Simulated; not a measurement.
**MgSe+ (doublet): correlated methods under varied settings**

What do other methods and options give for MgSe+ (doublet) at this geometry, and how long do they take?

Program: an electronic-structure code, Gaussian basis. Level of theory: the settings change from run to run. These are calculated values, not measurements.

16 further runs of the same task are left out: 8 for a known fault of the program, 3 that didn't finish, 5 set aside as unsound or not needed.

### 1 What is computed

The geometry is a PBE0/def2-TZVP stationary point (not a proven minimum) of the parent state, kept for this charge and spin. No spin-orbit coupling is included. The filled d shell of Se may be among the frozen orbitals whatever the setting's name suggests; the logs give the count.

2 atoms, charge 1, spin multiplicity 2.

Atoms are counted from 1 here; the program's logs count them from 0.

Bond lengths: Se1–Mg2 2.864 Å.

### 2 MP2 on ROHF/cc-pVDZ

Contents of in.yaml:

```yaml
crystal:
  periodic: [false, false, false]
  atoms:
    - {symbol: Se, position_ang: [0.000000, 0.000000, 0.000000]}
    - {symbol: Mg, position_ang: [0.000000, 0.000000, 2.864300]}
basis:
  gaussian: {orbitals: cc-pVDZ}
total_charge: 1
magnetization: {spin_polarized: false, initial_magnetization: 1}
correlation: {method: mp2, electrons: all}
accuracy: high
```

The run is started by

```
$ dft run in.yaml --threads 1 --pin off --events-out ev --progress --plain --max-ram 2393MiB
```

Output:

```text
Functional definition: HF
  name "HF"
  cite "Fock, Z. Phys. 61, 126 (1930) doi:10.1007/BF01340294"
  parent pbe
  exchange = exact_x
  correlation = 0
831 factors; integrals over basis functions are off by at most 4.6e-9 eV
mean field evaluation 1: about -70724.2620 eV, gradient 2.1e1 eV
mean field evaluation 2: about -70724.2740 eV, gradient 2.1e1 eV
mean field evaluation 4: about -70726.0869 eV, gradient 7.7e0 eV
mean field evaluation 8: about -70726.6641 eV, gradient 3.1e-1 eV
mean field evaluation 16: about -70726.6668 eV, gradient 2.3e-6 eV
mean field evaluation 32: about -70725.2688 eV, gradient 2.3e0 eV
mean field evaluation 64: about -70725.3460 eV, gradient 1.2e-1 eV
mean field -70726.66675542 eV, -2599.1570630052 hartree, gradient 3.2e-8 eV, S^2 0.750000; 7 other end points of the search recorded, 0 dependent functions left out
mean field evaluation 96: about -70726.1751 eV, gradient 9.6e0 eV
unrestricted determinant -70727.44196571 eV, -2599.1855514577 hartree, S^2 1.7593
reference -70726.66675542 eV, -2599.1570630052 hartree; 23, 22 occupied and 22, 23 virtual orbitals, 831 factors
second order -3.63382953 eV of doubles, -0.06765295 eV of singles
Total energy: -70730.36823791 eV, -2599.2930899776 hartree
```

Run time: 2.5 s. Hardware: 1 thread of Arm Neoverse V2, shared host.

### 3 CCSD(T) on ROHF/def2-SVPD

Contents of in.yaml:

```yaml
crystal:
  periodic: [false, false, false]
  atoms:
    - {symbol: Se, position_ang: [0.000000, 0.000000, 0.000000]}
    - {symbol: Mg, position_ang: [0.000000, 0.000000, 2.864300]}
basis:
  gaussian: {orbitals: def2-SVPD}
total_charge: 1
magnetization: {spin_polarized: false, initial_magnetization: 1}
correlation: {method: ccsd_t, electrons: valence}
```

Launched as before.

Output (excerpt; [...] marks lines left out):

```text
Functional definition: HF
  name "HF"
  cite "Fock, Z. Phys. 61, 126 (1930) doi:10.1007/BF01340294"
  parent pbe
[...]
546 factors; integrals over basis functions are off by at most 6.3e-4 eV
[...]
mean field -70717.50768536 eV, -2598.8204733887 hartree, gradient 4.2e-6 eV, S^2 0.750000; 10 other end points of the search recorded, 0 dependent functions left out
[...]
determinant -70717.50768536 eV, -2598.8204733887 hartree, with singles and doubles -70724.28218022 eV, -2599.0694314828 hartree
determinant -70716.15889243 eV, -2598.7709061626 hartree, with singles and doubles -70722.52011267 eV, -2599.0046766948 hartree
determinant -70715.59202981 eV, -2598.7500743457 hartree, with singles and doubles -70722.24353113 eV, -2598.9945125106 hartree
unrestricted determinant -70718.25688572 eV, -2598.8480059939 hartree, S^2 1.7605
10 core orbitals not correlated: weight in the atoms' cores, before any rotation towards them, 1.000 or more for the frozen orbitals, at most 0.000 for the correlated occupied ones
reference -70717.50768536 eV, -2598.8204733887 hartree; 13, 12 occupied and 39, 40 virtual orbitals, 546 factors
second order -6.40969853 eV of doubles, -0.07033650 eV of singles
cycle   1  -6.76218546 eV  change   -1.5e-1 eV  update   2.4e-2
[...]
cycle  10  -6.77941071 eV  change    1.1e-5 eV  update   2.6e-5
perturbative correction -0.22346273 eV, -0.0082121039 hartree
Total energy: -70724.51055880 eV, -2599.0778242409 hartree
```

It took 15 s on 1 thread of Arm Neoverse V2, shared host.

From the report: correlation -7.0029 eV; T1 0.022; largest double amplitude 0.15.

### 4 CISD/def2-SVP

Contents of in.yaml:

```yaml
crystal:
  periodic: [false, false, false]
  atoms:
    - {symbol: Se, position_ang: [0.000000, 0.000000, 0.000000]}
    - {symbol: Mg, position_ang: [0.000000, 0.000000, 2.864300]}
basis:
  gaussian: {orbitals: def2-SVP}
total_charge: 1
magnetization: {spin_polarized: false, initial_magnetization: 1}
correlation: {active_space: {ras: {orbitals: [3, 1, 27], electrons: 7, max_holes: 2, max_particles: 2}, fixed_orbitals: true}}
```

Launched as before.

Output:

```text
Functional definition: HF
  name "HF"
  cite "Fock, Z. Phys. 61, 126 (1930) doi:10.1007/BF01340294"
  parent pbe
  exchange = exact_x
  correlation = 0
451 factors; integrals over basis functions are off by at most 2.5e-4 eV
mean field evaluation 1: about -70715.0541 eV, gradient 2.3e1 eV
mean field evaluation 2: about -70715.0624 eV, gradient 2.3e1 eV
mean field evaluation 4: about -70716.9400 eV, gradient 7.2e0 eV
mean field evaluation 8: about -70717.4468 eV, gradient 4.3e-1 eV
mean field evaluation 16: about -70717.4566 eV, gradient 1.5e-6 eV
mean field evaluation 32: about -70717.4566 eV, gradient 3.0e-6 eV
mean field evaluation 64: about -70716.2739 eV, gradient 1.5e0 eV
mean field evaluation 96: about -70717.4561 eV, gradient 1.9e-1 eV
mean field -70717.45660392 eV, -2598.8185961805 hartree, gradient 1.5e-6 eV, S^2 0.750000; 8 other end points of the search recorded, 0 dependent functions left out
reference -70717.45660392 eV, -2598.8185961805 hartree; 23, 22 occupied and 27, 28 virtual orbitals, 451 factors
state -70720.86166344 eV, -2598.9437298096 hartree
Total energy: -70720.86166344 eV, -2598.9437298096 hartree
```

Wall time 2.2 s (1 thread of Arm Neoverse V2, shared host).

From the report: 4,750 determinants.

### 5 CISDT/cc-pVDZ

Contents of in.yaml:

```yaml
crystal:
  periodic: [false, false, false]
  atoms:
    - {symbol: Se, position_ang: [0.000000, 0.000000, 0.000000]}
    - {symbol: Mg, position_ang: [0.000000, 0.000000, 2.864300]}
basis:
  gaussian: {orbitals: cc-pVDZ, point_charges: [{charge: 1.00, position_ang: [2.723, 0.139, -0.098]}]}
total_charge: 1
magnetization: {spin_polarized: false, initial_magnetization: 1}
correlation: {active_space: {ras: {orbitals: [3, 1, 22], electrons: 7, max_holes: 3, max_particles: 3}, fixed_orbitals: true}}
scf: {lower_state_search: full}
```

The command is unchanged.

Output:

```text
Functional definition: HF
  name "HF"
  cite "Fock, Z. Phys. 61, 126 (1930) doi:10.1007/BF01340294"
  parent pbe
  exchange = exact_x
  correlation = 0
493 factors; integrals over basis functions are off by at most 8.8e-4 eV
mean field evaluation 1: about -70722.1915 eV, gradient 2.2e1 eV
mean field evaluation 2: about -70722.1967 eV, gradient 2.2e1 eV
mean field evaluation 4: about -70723.9765 eV, gradient 7.8e0 eV
mean field evaluation 8: about -70724.4843 eV, gradient 2.3e-1 eV
mean field evaluation 16: about -70724.0711 eV, gradient 1.7e0 eV
mean field evaluation 32: about -70723.7490 eV, gradient 5.1e-1 eV
mean field evaluation 64: about -70724.4833 eV, gradient 2.5e-1 eV
mean field evaluation 96: about -70718.9597 eV, gradient 3.1e1 eV
mean field -70724.48519985 eV, -2599.0768923166 hartree, gradient 1.6e-6 eV, S^2 0.750000; 11 other end points of the search recorded, 0 dependent functions left out
reference -70724.48519985 eV, -2599.0768923166 hartree; 23, 22 occupied and 22, 23 virtual orbitals, 493 factors
state -70727.81559340 eV, -2599.1992820220 hartree
Total energy: -70727.81559340 eV, -2599.1992820220 hartree
```

Run time: 5.5 s. Hardware: 1 thread of Arm Neoverse V2, shared host.

From the report: 243,412 determinants.

### 6 CCSD(T) on ROHF/def2-SVP

Contents of in.yaml:

```yaml
crystal:
  periodic: [false, false, false]
  atoms:
    - {symbol: Se, position_ang: [0.000000, 0.000000, 0.000000]}
    - {symbol: Mg, position_ang: [0.000000, 0.000000, 2.864300]}
basis:
  gaussian: {orbitals: def2-SVP, point_charges: [{charge: 0.50, position_ang: [4.662, 0.576, -0.142]}]}
total_charge: 1
magnetization: {spin_polarized: false, initial_magnetization: 1}
correlation: {method: ccsd_t, electrons: all, diis_vectors: 2}
scf: {lower_state_search: light}
output: {forces: true}
```

Same command.

Output (excerpt; [...] marks lines left out):

```text
Functional definition: HF
  name "HF"
  cite "Fock, Z. Phys. 61, 126 (1930) doi:10.1007/BF01340294"
  parent pbe
[...]
451 factors; integrals over basis functions are off by at most 2.5e-4 eV
[...]
mean field -70716.31330170 eV, -2598.7765805986 hartree, gradient 1.8e-6 eV, S^2 0.750000; 12 other end points of the search recorded, 0 dependent functions left out
[...]
determinant -70716.31330170 eV, -2598.7765805986 hartree, with singles and doubles -70723.77163189 eV, -2599.0506691779 hartree
determinant -70716.23559696 eV, -2598.7737250022 hartree, with singles and doubles -70723.69571979 eV, -2599.0478794596 hartree
determinant -70714.80538961 eV, -2598.7211658515 hartree, with singles and doubles -70721.89017874 eV, -2598.9815270500 hartree
determinant -70714.65967802 eV, -2598.7158110494 hartree, with singles and doubles -70721.68938737 eV, -2598.9741481032 hartree
[...]
determinant -70716.31330170 eV, -2598.7765805986 hartree, with singles and doubles -70723.77564461 eV, -2599.0508166425 hartree
determinant -70716.23559696 eV, -2598.7737250022 hartree, with singles and doubles -70723.69959935 eV, -2599.0480220306 hartree
[...]
unrestricted determinant -70716.82968432 eV, -2598.7955573101 hartree, S^2 1.7328
reference -70716.31330170 eV, -2598.7765805986 hartree; 23, 22 occupied and 27, 28 virtual orbitals, 451 factors
second order -7.25269154 eV of doubles, -0.06846727 eV of singles
cycle   1  -7.46234153 eV  change    1.4e-6 eV  update   4.9e-6
[...]
cycle  19  -7.46234274 eV  change    2.0e-8 eV  update   3.6e-8
perturbative correction -0.24325095 eV, -0.0089393076 hartree
[...]
Total energy: -70724.01889538 eV, -2599.0597559435 hartree
Atom 0 at     0.000000     0.000000     0.000000 Å, force     0.037377     0.004618     1.561873 eV/Å
Atom 1 at     0.000000     0.000000     2.864300 Å, force    -0.165342    -0.020428    -1.456391 eV/Å
Dipole moment:    -0.118070    -0.014588     2.390617 e Å
```

It took 1.8 min on 1 thread of Arm Neoverse V2, shared host; peak memory 0.37 GiB.

From the report: correlation -7.7056 eV; T1 0.016; largest double amplitude 0.15.

### 7 The runs in one table

```csv
level,correlated,functions,energy (eV),time
MP2 on ROHF/cc-pVDZ,all,45,-70730.3682,2.5 s
CCSD(T) on ROHF/def2-SVPD,valence,62,-70724.5106,15 s
CISD/def2-SVP,outside noble gas,50,-70720.8617,2.2 s
CISDT/cc-pVDZ (beside a point charge),outside noble gas,45,-70727.8156,5.5 s
CCSD(T) on ROHF/def2-SVP (beside a point charge),all,50,-70724.0189,1.8 min
```

### 8 Results

```
quantity                                                      value
    runs                                                          5
quickest                                       CISD/def2-SVP, 2.2 s
 slowest  CCSD(T) on ROHF/def2-SVP (beside a point charge), 1.8 min
```

Total energies in different bases, with other cores or another treatment of relativity can't be set against each other. CCSD(T) on ROHF/def2-SVP (beside a point charge) took 51 times as long as CISD/def2-SVP; the jobs differ in more than the method.
